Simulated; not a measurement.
# MgTe: the cost of one run

Method: DFT PBEsol, scalar-relativistic, plane waves, PAW.

## Step 1: The starting structure

It takes space group P6_3/mmc (No. 194, hexagonal). The conventional cell has a = 4.214 Å, b = 4.214 Å, c = 6.862 Å, α = 90.00°, β = 90.00°, γ = 120.00°. Mg (site symmetry -3m) is surrounded by 6 Te at 2.98 Å. Te (site symmetry -6m2) has 6 Mg at 2.98 Å as nearest neighbours.

Coordinates:

```xyz
4
Lattice="4.2143 0.0000 0.0000 -2.1071 3.6497 0.0000 0.0000 0.0000 6.8621" Properties=species:S:1:pos:R:3 pbc="T T T"
Mg    0.0000    0.0000    3.4311
Mg    0.0000    0.0000    0.0000
Te    0.0000    2.4331    1.7155
Te    2.1071    1.2166    5.1466
```

It goes back to an entry of the Materials Project, which need not be the stable form.

No relaxation comes first: the listed cell is the starting point.

## Step 2: The reference: the undisturbed cell on the scan's mesh

input.yaml reads:

```yaml
crystal:
  lattice:
    - [4.2142942202, 0.0, 0.0]
    - [-2.1071471101, 3.6496858537, 0.0]
    - [0.0, 0.0, 6.86211178]
  atoms:
    - { symbol: Mg, position: [0.0, 0.0, 0.5] }
    - { symbol: Mg, position: [0.0, 0.0, 0.0] }
    - { symbol: Te, position: [0.3333333333, 0.6666666667, 0.25] }
    - { symbol: Te, position: [0.6666666667, 0.3333333333, 0.75] }
basis:
  ecutwfc: 420
kpoints:
  mp_grid: { grid: [9, 9, 4] }
hamiltonian:
  xc: pbesol
scf:
  occupations: { method: gaussian, width: 0.05 }
output:
  forces: true
  stress: true
  eigenvalues: true
```

What time and memory should one allow on 1 thread of an Arm CPU, shared host?

About 12 s, with a peak of 0.43 GiB.
